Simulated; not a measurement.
**EuZn2Si2 (I4/mmm): Mg in place of Eu**

What happens around Mg in place of Eu in EuZn2Si2 (I4/mmm)? The defect sits in a supercell of 20 host atoms, whose cell is held.

All numbers below are computed with an electronic-structure code (DFT PBEsol, scalar-relativistic, plane waves, PAW).

1 further run of the same task is left out (set aside as unsound or not needed). Runs told in other sessions of the task aren't counted.

**1. The structure to begin with**

The cell holds 20 atoms (Eu3MgSi8Zn8): a = 5.873 Å, b = 5.873 Å, c = 10.135 Å, α = 90.00°, β = 90.00°, γ = 90.00°.

The coordinates of this cell stand in the input of its own run.

The host was relaxed before at PBEsol: a = 4.153 Å, b = 4.153 Å, c = 10.135 Å, α = 90.00°, β = 90.00°, γ = 90.00° (conventional cell), 17.481 Å³/atom.

Places, in fractions of the supercell: Mg in place of Eu at (0.000, 0.500, 0.500). The start keeps the symmetry of the ideal site.

**2. The perfect crystal in the supercell of 20 atoms**

input.yaml

```yaml
crystal:
  lattice:
    - [4.1531680025, -4.1531680025, 0.0]
    - [-4.1531680025, -4.1531680025, 0.0]
    - [0.0, 0.0, -10.1345945621]
  atoms:
    - { symbol: Eu, position: [0.0, 0.5, 0.5], spin: 7.37 }
    - { symbol: Eu, position: [0.5, 0.5, 0.0], spin: 7.37 }
    - { symbol: Eu, position: [0.5, 1.0, 0.5], spin: 7.37 }
    - { symbol: Eu, position: [0.0, 1.0, 0.0], spin: 7.37 }
    - { symbol: Si, position: [0.0, 0.5, 0.8845495037] }
    - { symbol: Si, position: [0.5, 0.5, 0.3845495037] }
    - { symbol: Si, position: [0.5, 1.0, 0.8845495037] }
    - { symbol: Si, position: [0.0, 1.0, 0.3845495037] }
    - { symbol: Si, position: [0.0, 0.5, 0.1154504963] }
    - { symbol: Si, position: [0.5, 0.5, 0.6154504963] }
    - { symbol: Si, position: [0.5, 1.0, 0.1154504963] }
    - { symbol: Si, position: [0.0, 1.0, 0.6154504963] }
    - { symbol: Zn, position: [0.25, 0.25, 0.25] }
    - { symbol: Zn, position: [0.75, 0.25, 0.75] }
    - { symbol: Zn, position: [0.75, 0.75, 0.25] }
    - { symbol: Zn, position: [0.25, 0.75, 0.75] }
    - { symbol: Zn, position: [0.75, 0.25, 0.25] }
    - { symbol: Zn, position: [0.25, 0.25, 0.75] }
    - { symbol: Zn, position: [0.25, 0.75, 0.25] }
    - { symbol: Zn, position: [0.75, 0.75, 0.75] }
basis:
  ecutwfc: 420
  xc_grid: 2
kpoints:
  mp_grid: { grid: [4, 4, 2], shift: [0.5, 0.5, 0.5] }
hamiltonian:
  xc: pbesol
scf:
  occupations: { method: gaussian, width: 0.05 }
  lower_state_search: "off"
output:
  forces: true
  stress: true
  eigenvalues: true
  populations: true
  hubbard: { sites: [{ species: Eu, l: f }] }
magnetization:
  spin_polarized: true
```

Run with:

```bash
$ dft run input.yaml --threads 8 --pin off --max-ram 14336MiB --backend cpu --events-out ev --progress --plain --runs-dir out
```

Log:

```text
Warning: RAYON_NUM_THREADS=8 ignored (pool sized by the plan → 8); use --threads N
Eu: projections on atomic orbitals take those of the free atom [Kr 4d10] 4f7 5s2 5p6 5d0 6s2, of charge +0.00 (hamiltonian.pseudopotentials.projection_atoms); the dataset's partial waves leave at most 1.0e-3 of an orbital's norm unspanned inside its sphere
Engine: dft, x86_64-unknown-linux-gnu
Pseudopotentials: kind: paw
Pseudopotential: Eu, paw, valence charge 17, recommended cutoff 420 eV (normal), Eu.paw
Pseudopotential: Si, paw, valence charge 4, recommended cutoff 420 eV (normal), Si.paw
Pseudopotential: Zn, paw, valence charge 12, recommended cutoff 420 eV (normal), Zn.paw
Functional definition: PBEsol
  exchange = pbesol_x
  correlation = pbesol_c
Crystal: 20 atoms, lattice volume = 349.619 Å³
Basis set: ecut = 420 eV, 6797 PW (Γ), exchange–correlation on 80×80×144 points (8 copies of the dense FFT grid, shifted against one another)
Bands: 136, of which v1, the nominal top of the filled ones, is band 98 counted from 1 (97 counted from 0)
Symmetry: 64 space group operations
Space group: I4/mmm (ITA 139), of the structure as read, at distance tolerance 7.0e-5 Å
Magnetic group: BNS 139.531 (UNI 1191), of the structure as read, at distance tolerance 7.0e-5 Å
k-points: 3 of 32
Non-local potential: Eu, projectors of the file, l = 0: 3, l = 1: 2, l = 2: 2, l = 3: 3
Non-local potential: Si, projectors of the file, l = 0: 2, l = 1: 2, l = 2: 2
Non-local potential: Zn, projectors of the file, l = 0: 2, l = 1: 2, l = 2: 3, l = 3: 1
PAW form: soft (Blöchl's): semilocal exchange-correlation on the pseudo side does not see the compensation charge
PAW frozen core: Eu, regenerated for the run's functional, and the local potential with it (the file was generated under x = pbe(κ = 0.804, μ = 0.2195149727645171), c = pbe(β = 0.06672455060314922))
PAW frozen core: Si, regenerated for the run's functional, and the local potential with it (the file was generated under x = pbe(κ = 0.804, μ = 0.2195149727645171), c = pbe(β = 0.06672455060314922))
PAW frozen core: Zn, regenerated for the run's functional, and the local potential with it (the file was generated under x = pbe(κ = 0.804, μ = 0.2195149727645171), c = pbe(β = 0.06672455060314922))
PAW one-centre angular grid: Eu, 590 points (default); XC on 64 Gauss nodes
PAW one-centre angular grid: Si, 110 points (default); XC on 64 Gauss nodes
PAW one-centre angular grid: Zn, 590 points (default); XC on 64 Gauss nodes
Initial density: superposition of atomic densities (chi_scale 0.1, normalization cell)
Starting moments: Σ|m| = 29.48 μB on 4 of 20 sites
Initial wavefunctions: pseudopotential atomic-orbital guess
Functional: x = pbesol(κ = 0.804, μ = 0.12345679012345678), c = pbesol(β = 0.046)
SCF iter   1: F=—  HF=-65883.432250 eV  |F-HF|=—  |Δ(HF+E_count)|=         —  Δρ=2.09e-1 (↑2.09e-1 ↓1.59e-1)  dr2=3.73e1  dr2_m=1.04e2  M=29.214 μB ∫|m|=30.120 μB  β_m=1.00  ethr=3.10e-3  ⟨swp⟩=7.0  Hψ=3732  notcnv=0  defer=9
preconditioner: auto → Kerker (q_TF=auto, 2.477 Å⁻¹)  [metal: Δε(μ)=0.041 eV  Ē_g=8.687 eV  σ=0.050 eV  W_gap=0.44  n_scr=106 (ndim 8)  ℏωp=27.2 eV  f_vac=0.000  D(μ)=9.94/eV (n_scr^D=66)]
spin=Collinear: Kerker preconditioning applied to the charge; magnetization (m = ρ↑ − ρ↓) channel mixes plain (no charge-response kernel on spin).
SCF iter   2: F=—  HF=-65861.371239 eV  |F-HF|=—  |Δ(HF+E_count)|=    2.21e1  Δρ=2.26e-2 (↑2.26e-2 ↓2.06e-2)  dr2=6.42e0  dr2_m=8.61e-1  M=28.000 μB ∫|m|=28.855 μB  β_m=1.00  ethr=3.10e-3  ⟨swp⟩=3.7  Hψ=2081  notcnv=0  defer=103
SCF iter   3: F=—  HF=-65865.390176 eV  |F-HF|=—  |Δ(HF+E_count)|=    4.02e0  Δρ=1.33e-2 (↑1.33e-2 ↓9.54e-3)  dr2=3.60e0  dr2_m=6.55e-2  M=28.000 μB ∫|m|=28.812 μB  β_m=1.00  ethr=3.10e-3  ⟨swp⟩=2.0  Hψ=1051  notcnv=0  defer=108
SCF iter   4: F=—  HF=-65876.113478 eV  |F-HF|=—  |Δ(HF+E_count)|=    1.07e1  Δρ=3.37e-2 (↑3.37e-2 ↓4.41e-3)  dr2=3.20e0  dr2_m=1.05e0  M=27.244 μB ∫|m|=27.798 μB  β_m=0.30  ethr=1.83e-3  ⟨swp⟩=4.7  Hψ=2274  notcnv=0  defer=111
SCF iter   5: F=—  HF=-65880.526011 eV  |F-HF|=—  |Δ(HF+E_count)|=    4.41e0  Δρ=3.95e-3 (↑3.95e-3 ↓3.82e-3)  dr2=8.82e-2  dr2_m=1.22e-2  M=27.979 μB ∫|m|=28.505 μB  β_m=1.00  ethr=1.64e-3  ⟨swp⟩=2.3  Hψ=1404  notcnv=0  defer=107
SCF iter   6: F=—  HF=-65883.354745 eV  |F-HF|=—  |Δ(HF+E_count)|=    2.83e0  Δρ=4.45e-3 (↑4.45e-3 ↓2.96e-3)  dr2=1.20e-1  dr2_m=6.82e-3  M=28.000 μB ∫|m|=28.592 μB  β_m=1.00  ethr=4.50e-5  ⟨swp⟩=2.7  Hψ=1432  notcnv=0  defer=107
SCF iter   7: F=—  HF=-65884.648082 eV  |F-HF|=—  |Δ(HF+E_count)|=    1.29e0  Δρ=1.36e-3 (↑1.36e-3 ↓1.34e-3)  dr2=1.47e-2  dr2_m=2.33e-3  M=27.997 μB ∫|m|=28.533 μB  β_m=1.00  ethr=4.50e-5  ⟨swp⟩=3.7  Hψ=1548  notcnv=0  defer=107
SCF iter   8: F=—  HF=-65885.134167 eV  |F-HF|=—  |Δ(HF+E_count)|=   4.86e-1  Δρ=1.41e-3 (↑1.41e-3 ↓7.69e-4)  dr2=1.02e-2  dr2_m=9.83e-4  M=27.998 μB ∫|m|=28.539 μB  β_m=1.00  ethr=7.51e-6  ⟨swp⟩=2.3  Hψ=1405  notcnv=0  defer=111
SCF iter   9: F=—  HF=-65885.346573 eV  |F-HF|=—  |Δ(HF+E_count)|=   2.12e-1  Δρ=9.81e-4 (↑9.81e-4 ↓4.66e-4)  dr2=1.82e-3  dr2_m=1.23e-3  M=27.994 μB ∫|m|=28.516 μB  β_m=0.30  ethr=5.19e-6  ⟨swp⟩=2.8  Hψ=1467  notcnv=0  defer=111
SCF iter  10: F=—  HF=-65885.445385 eV  |F-HF|=—  |Δ(HF+E_count)|=   9.88e-2  Δρ=5.23e-4 (↑5.23e-4 ↓4.09e-4)  dr2=2.49e-3  dr2_m=1.54e-4  M=27.998 μB ∫|m|=28.536 μB  β_m=1.00  ethr=9.29e-7  ⟨swp⟩=2.0  Hψ=1408  notcnv=0  defer=111
[... 1 line left out ...]
SCF iter  12: F=—  HF=-65885.522336 eV  |F-HF|=—  |Δ(HF+E_count)|=   2.34e-2  Δρ=5.06e-4 (↑5.06e-4 ↓9.48e-5)  dr2=6.96e-4  dr2_m=2.53e-4  M=27.995 μB ∫|m|=28.519 μB  β_m=0.30  ethr=9.29e-7  ⟨swp⟩=2.0  Hψ=1089  notcnv=0  defer=111
SCF iter  13: F=—  HF=-65885.534449 eV  |F-HF|=—  |Δ(HF+E_count)|=   1.21e-2  Δρ=1.81e-4 (↑1.81e-4 ↓1.01e-4)  dr2=3.70e-5  dr2_m=5.95e-5  M=27.996 μB ∫|m|=28.524 μB  β_m=1.00  ethr=3.55e-7  ⟨swp⟩=2.0  Hψ=1089  notcnv=0  defer=111
SCF iter  14: F=—  HF=-65885.540919 eV  |F-HF|=—  |Δ(HF+E_count)|=   6.47e-3  Δρ=8.39e-5 (↑8.39e-5 ↓3.01e-5)  dr2=1.59e-5  dr2_m=9.14e-6  M=27.996 μB ∫|m|=28.525 μB  β_m=0.30  ethr=1.89e-8  ⟨swp⟩=2.2  Hψ=1355  notcnv=0  defer=111
Mixer restart at iter 14: flushing history
spin-set hold released at iteration 14 (settled: charge residual and site-moment steps within their bounds): the magnetisation degrees of freedom join the quasi-Newton model from the next iteration; the mixer history was flushed
SCF iter  15: F=—  HF=-65885.543897 eV  |F-HF|=—  |Δ(HF+E_count)|=   2.98e-3  Δρ=6.08e-5 (↑6.08e-5 ↓4.85e-5)  dr2=2.34e-5  dr2_m=3.74e-6  M=27.997 μB ∫|m|=28.527 μB  β_m=0.65  ethr=8.12e-9  ⟨swp⟩=2.3  Hψ=1295  notcnv=0  defer=111
SCF iter  16: F=—  HF=-65885.547786 eV  |F-HF|=—  |Δ(HF+E_count)|=   3.89e-3  Δρ=1.50e-3 (↑1.50e-3 ↓3.61e-5)  dr2=7.33e-3  dr2_m=1.87e-3  M=27.993 μB ∫|m|=28.504 μB  β_m=0.40  ethr=8.12e-9  ⟨swp⟩=3.8  Hψ=2164  notcnv=0  defer=111  recentre
SCF iter  17: F=—  HF=-65885.546909 eV  |F-HF|=—  |Δ(HF+E_count)|=   8.77e-4  Δρ=1.07e-4 (↑1.07e-4 ↓4.78e-5)  dr2=1.37e-5  dr2_m=1.88e-5  M=27.996 μB ∫|m|=28.524 μB  β_m=0.70  ethr=8.12e-9  ⟨swp⟩=3.8  Hψ=2032  notcnv=0  defer=111
SCF iter  18: F=—  HF=-65885.546978 eV  |F-HF|=—  |Δ(HF+E_count)|=   6.87e-5  Δρ=1.07e-4 (↑1.07e-4 ↓1.56e-5)  dr2=3.00e-5  dr2_m=1.17e-5  M=27.996 μB ∫|m|=28.524 μB  β_m=0.70  ethr=7.01e-9  ⟨swp⟩=2.0  Hψ=1125  notcnv=0  defer=111
SCF iter  19: F=—  HF=-65885.546975 eV  |F-HF|=—  |Δ(HF+E_count)|=   2.69e-6  Δρ=4.00e-6 (↑4.00e-6 ↓1.52e-6)  dr2=6.62e-8  dr2_m=1.72e-8  M=27.997 μB ∫|m|=28.525 μB  β_m=0.66  ethr=7.01e-9  ⟨swp⟩=2.0  Hψ=905  notcnv=0  defer=111
SCF iter  20: F=-65885.546975 eV  HF=-65885.546975 eV  |F-HF|=1.53e-8  |Δ(HF+E_count)|=  8.73e-10  Δρ=2.17e-6 (↑2.17e-6 ↓1.01e-6)  dr2=1.74e-8  dr2_m=3.24e-9  M=27.997 μB ∫|m|=28.525 μB  ethr=3.38e-11  ⟨swp⟩=12.7  Hψ=5259  notcnv=0
SCF 1 converged in 20 iterations: F = -65885.546975 eV  dr2 = 1.74e-8
SCF converged after 20 iterations
Magnetization: 27.9966 μB (111.9983 up, 84.0017 down)
Absolute magnetization: 28.5472 μB (∫|ρ↑−ρ↓|, with the PAW one-centre terms)
Spin contamination: 0.2671 ħ² per cell (⟨S²⟩ above its minimum at these occupations)
Per-site moments (μB) at R_I (Å): [(6.7277680285277235, 1.3040093330888038), (6.7277680285277235, 1.3040093330888038), (6.7277680285277235, 1.3040093330888038), (6.7277680285277235, 1.3040093330888038), (-0.011717740530427566, 0.9652862768948242), (-0.011717740530425881, 0.9652862768948245), (-0.011717740530427411, 0.9652862768948242), (-0.01171774053042589, 0.9652862768948245), (-0.011717740530427208, 0.9652862768948242), (-0.011717740530426598, 0.9652862768948245), (-0.011717740530427134, 0.9652862768948242), (-0.011717740530426663, 0.9652862768948245), (-0.0006065907746317361, 1.0247631494679144), (-0.0006065907746320118, 1.0247631494679141), (-0.0006065907746317486, 1.0247631494679144), (-0.0006065907746319945, 1.0247631494679141), (-0.0006065907746317312, 1.0247631494679144), (-0.0006065907746315376, 1.0247631494679144), (-0.0006065907746317056, 1.0247631494679144), (-0.0006065907746319832, 1.0247631494679141)]
Free energy (F): -65885.546975 eV
Harris-Foulkes:  -65885.546975 eV  (|F-HF|=1.53e-8)
Internal energy: -65885.544276 eV  (E = F + TS)
E sigma→0 (E₀):  -65885.545626 eV
Entropy (-TS):   -0.002699 eV (-0.135 meV/atom)
Fermi energy:    12.055721 eV
--- Per-component energies (eV) ---
  E_band       = 640.943885
  E_kinetic    = 2819.203638
  E_local      = -21411.531449  (includes V_loc(G=0)·N_el)
  E_nonlocal   = 6951.689757
  E_hartree    = 8958.319716
  E_xc         = -2257.864607
  E_vxc        = -1644.727183  (∫ρ·V_xc dr)
  E_paw        = -43409.061265  (= ΣΔE_a)
  E_vpaw       = -3990.306667  (= ΣTr[D̂ρ^β])
  E_aug_tail   = -0.002992  (compensation charges beyond the density's cutoff)
  E_ewald      = -17545.275723
  E_core_change = 8.978649  (= ΣΔE_core)
  E_smearing   = -0.002699  (= −TS)
  E_closure    = -0.000000  (closes the sum)
  Σ components = -65885.546975   (vs F -65885.546975, Δ=0.00e0)
--- Forces (eV/Å), atoms counted from 1 ---
  atom   1  Eu    -0.00000000    -0.00000000    -0.00000000
  atom   2  Eu    -0.00000000    -0.00000000    -0.00000000
  atom   3  Eu    -0.00000000     0.00000000    -0.00000000
  atom   4  Eu    -0.00000000     0.00000000    -0.00000000
  atom   5  Si     0.00000000     0.00000000    -0.08219024
  atom   6  Si    -0.00000000     0.00000000    -0.08219024
  atom   7  Si    -0.00000000     0.00000000    -0.08219024
  atom   8  Si     0.00000000     0.00000000    -0.08219024
  atom   9  Si     0.00000000    -0.00000000     0.08219024
  atom  10  Si    -0.00000000     0.00000000     0.08219024
  atom  11  Si     0.00000000     0.00000000     0.08219024
  atom  12  Si     0.00000000     0.00000000     0.08219024
  atom  13  Zn     0.00000000     0.00000000    -0.00000000
  atom  14  Zn    -0.00000000     0.00000000     0.00000000
  atom  15  Zn    -0.00000000     0.00000000     0.00000000
  atom  16  Zn     0.00000000     0.00000000     0.00000000
  atom  17  Zn     0.00000000     0.00000000     0.00000000
  atom  18  Zn     0.00000000     0.00000000     0.00000000
  atom  19  Zn    -0.00000000     0.00000000     0.00000000
  atom  20  Zn     0.00000000     0.00000000     0.00000000
  max |Σ_I F_I| component: 7.98e-17 eV/Å
--- Stress (GPa, compression-positive) ---
       -0.261201       0.000000       0.000000
       -0.000000      -0.261201       0.000000
        0.000000      -0.000000       0.566094
  P = ⅓ Tr σ = 0.0146 GPa (0.146 kbar)
--- Band table (eV; the first three rows and the last of 6) ---
  k-point 0 ↑: bands = ["-29.3163", "-29.3162", "-29.3071", "-29.3071", "-8.2077", "-8.2077", "-8.1963", "-8.1763", "-8.1758", "-8.1758", "-8.1410", "-8.1410", "-8.0817", "-8.0814", "-8.0489", "-8.0484", "0.5332", "1.2070", "1.9766", "1.9766", "2.2200", "2.9062", "3.1575", "3.1575", "3.6427", "3.6427", "3.6454", "3.6454", "3.6544", "3.6544", "3.6577", "3.6809", "3.7713", "3.7801", "3.7824", "3.7966", "3.9545", "3.9545", "3.9655", "3.9655", "4.0620", "4.1005", "4.1092", "4.1092", "4.1100", "4.1158", "4.1253", "4.1253", "4.1696", "4.1696", "4.1727", "4.1727", "4.1763", "4.2023", "4.2189", "4.2214", "4.2233", "4.2584", "4.2584", "4.4343", "4.4354", "4.9807", "4.9807", "5.1887", "6.2974", "6.2974", "7.0043", "7.0043", "7.0683", "7.9517", "7.9683", "7.9683", "8.3846", "8.7501", "8.7501", "9.0658", "9.1871", "9.1871", "9.2047", "9.5440", "10.1750", "10.5726", "10.8138", "11.0302", "11.1714", "11.3271", "11.3399", "11.3708", "11.3708", "11.3793", "11.4095", "11.4095", "11.4642", "11.4642", "11.4764", "11.4855", "11.4855", "11.4974", "11.4974", "11.4976", "11.5039", "11.5318", "11.5360", "11.5360", "11.5425", "11.5499", "11.5499", "11.5503", "11.5903", "11.6315", "11.9286", "12.0055", "12.1076", "12.4458", "12.5116", "12.5116", "12.6931", "13.0227", "13.4806", "13.5928", "13.5928", "13.9151", "14.2752", "14.8468", "14.8580", "14.8580", "14.9044", "14.9434", "15.3755", "15.3755", "15.4406", "15.5290", "15.5513", "15.8785", "16.3435", "16.3435"]
[... 3 lines left out ...]
--- Löwdin populations: 20 sites ---
  site symbol       q [e]    m [muB]
     0     Eu     17.5649     7.0559
     1     Eu     17.5649     7.0559
     2     Eu     17.5649     7.0559
     3     Eu     17.5649     7.0559
     4     Si      4.7498    -0.0384
     5     Si      4.7498    -0.0384
     6     Si      4.7498    -0.0384
     7     Si      4.7498    -0.0384
     8     Si      4.7498    -0.0384
     9     Si      4.7498    -0.0384
    10     Si      4.7498    -0.0384
    11     Si      4.7498    -0.0384
    12     Zn     10.7004    -0.0095
    13     Zn     10.7004    -0.0095
    14     Zn     10.7004    -0.0095
    15     Zn     10.7004    -0.0095
    16     Zn     10.7004    -0.0095
    17     Zn     10.7004    -0.0095
    18     Zn     10.7004    -0.0095
    19     Zn     10.7004    -0.0095
  spilling = 0.010913 (of n_electrons = 196.000000)
--- Occupation matrices: 4 shells (Löwdin-built; ε = 2.00e-2, provisional) ---
  Eu0 f_4F: site group D4h (4/mmm)
  Eu0 f_4F up     Tr n = 6.7748  λ = 0.920 0.967 0.967 0.979 0.979 0.980 0.984  [xyz 1.00 B1u(1.00) | 6× z3 0.17 Eu(0.67)]
  Eu0 f_4F dn     Tr n = 0.0457  λ = 0.004 0.004 0.006 0.007 0.007 0.009 0.010  [7× z3 0.14 Eu(0.57)]
  Eu1 f_4F: site group D4h (4/mmm)
  Eu1 f_4F up     Tr n = 6.7748  λ = 0.920 0.967 0.967 0.979 0.979 0.980 0.984  [xyz 1.00 B1u(1.00) | 6× z3 0.17 Eu(0.67)]
  Eu1 f_4F dn     Tr n = 0.0457  λ = 0.004 0.004 0.006 0.007 0.007 0.009 0.010  [7× z3 0.14 Eu(0.57)]
  Eu2 f_4F: site group D4h (4/mmm)
  Eu2 f_4F up     Tr n = 6.7748  λ = 0.920 0.967 0.967 0.979 0.979 0.980 0.984  [xyz 1.00 B1u(1.00) | 6× z3 0.17 Eu(0.67)]
  Eu2 f_4F dn     Tr n = 0.0457  λ = 0.004 0.004 0.006 0.007 0.007 0.009 0.010  [7× z3 0.14 Eu(0.57)]
  Eu3 f_4F: site group D4h (4/mmm)
  Eu3 f_4F up     Tr n = 6.7748  λ = 0.920 0.967 0.967 0.979 0.979 0.980 0.984  [xyz 1.00 B1u(1.00) | 6× z3 0.17 Eu(0.67)]
  Eu3 f_4F dn     Tr n = 0.0457  λ = 0.004 0.004 0.006 0.007 0.007 0.009 0.010  [7× z3 0.14 Eu(0.57)]
  Tr n, λ and their labels are of the run-group-symmetrised matrices; stabiliser: 64 of 128 elements of G0×{1,Θ} (closed), max defect 2.8e-15 at τ = 4.2e-3
```

Wall time 7 s (8 threads of Intel Xeon Platinum 8259CL at 2.50GHz (Skylake/Cascade Lake), shared host); peak memory 1.5 GiB.

This gives: volume 17.481 Å³/atom, pressure 0.01 GPa, metallic, spin moments in the atoms' spheres Eu 6.73 μB.

**3. Charge 0, atoms relaxed**

input.yaml: that of step 2 with these lines changed.

```diff
@@ -6,3 +6,3 @@
   atoms:
-    - { symbol: Eu, position: [0.0, 0.5, 0.5], spin: 7.37 }
+    - { symbol: Mg, position: [0.0, 0.5, 0.5] }
     - { symbol: Eu, position: [0.5, 0.5, 0.0], spin: 7.37 }
@@ -38,3 +38,3 @@
   forces: true
-  stress: true
+  stress: false
   eigenvalues: true
@@ -42,3 +42,11 @@
   hubbard: { sites: [{ species: Eu, l: f }] }
+  write_density: true
+  write_potential: true
+  elf: true
+  volumetric_format: npy
 magnetization:
   spin_polarized: true
+relax:
+  adjacent_minimum: "off"
+  f_tol: 0.03
+  max_steps: 40
```

Run with:

```bash
$ dft run input.yaml --threads 8 --pin off --max-ram 14336MiB --backend cpu --events-out ev --progress --plain --runs-dir out
```

Log, shortened:

```text
Warning: RAYON_NUM_THREADS=8 ignored (pool sized by the plan → 8); use --threads N
Eu: projections on atomic orbitals take those of the free atom [Kr 4d10] 4f7 5s2 5p6 5d0 6s2, of charge +0.00 (hamiltonian.pseudopotentials.projection_atoms); the dataset's partial waves leave at most 1.0e-3 of an orbital's norm unspanned inside its sphere
[...]
[... 1 set-up line as earlier in the session ...]
Pseudopotential: Mg, paw, valence charge 10, recommended cutoff 420 eV (normal), Mg.paw
[... 4 set-up lines as earlier in the session ...]
[...]
Crystal: 20 atoms, lattice volume = 349.619 Å³
[...]
spin=Collinear: Resta preconditioning applied to the charge; magnetization (m = ρ↑ − ρ↓) channel mixes plain (no charge-response kernel on spin).
[...]
spin-set hold released at iteration 12 (site moments contracting): the magnetisation degrees of freedom join the quasi-Newton model from the next iteration; the mixer history was flushed
[...]
relax step   1: F+E_penalty+E_count = -59130.53606102 eV  Δ(F+E_penalty+E_count) = +0.000e0 eV  max|allowed force component| = 1.805e-1 eV/Å  Δτ_max = 0.0000 Å  (17 SCF iters, dr2 threshold 2.25e-5 eV, accepted)
[...]
relax step   2: F+E_penalty+E_count = -59130.54802055 eV  Δ(F+E_penalty+E_count) = -1.196e-2 eV  max|allowed force component| = 8.355e-2 eV/Å  Δτ_max = 0.0130 Å  (7 SCF iters, dr2 threshold 2.04e-6 eV, accepted)
[...]
relax step   3: F+E_penalty+E_count = -59130.55120229 eV  Δ(F+E_penalty+E_count) = -3.182e-3 eV  max|allowed force component| = 7.706e-3 eV/Å  Δτ_max = 0.0113 Å  (9 SCF iters, accepted)
SCF converged after 9 iterations
Magnetization: 20.6326 μB (104.8163 up, 84.1837 down)
```

[end of part 1 of 2]
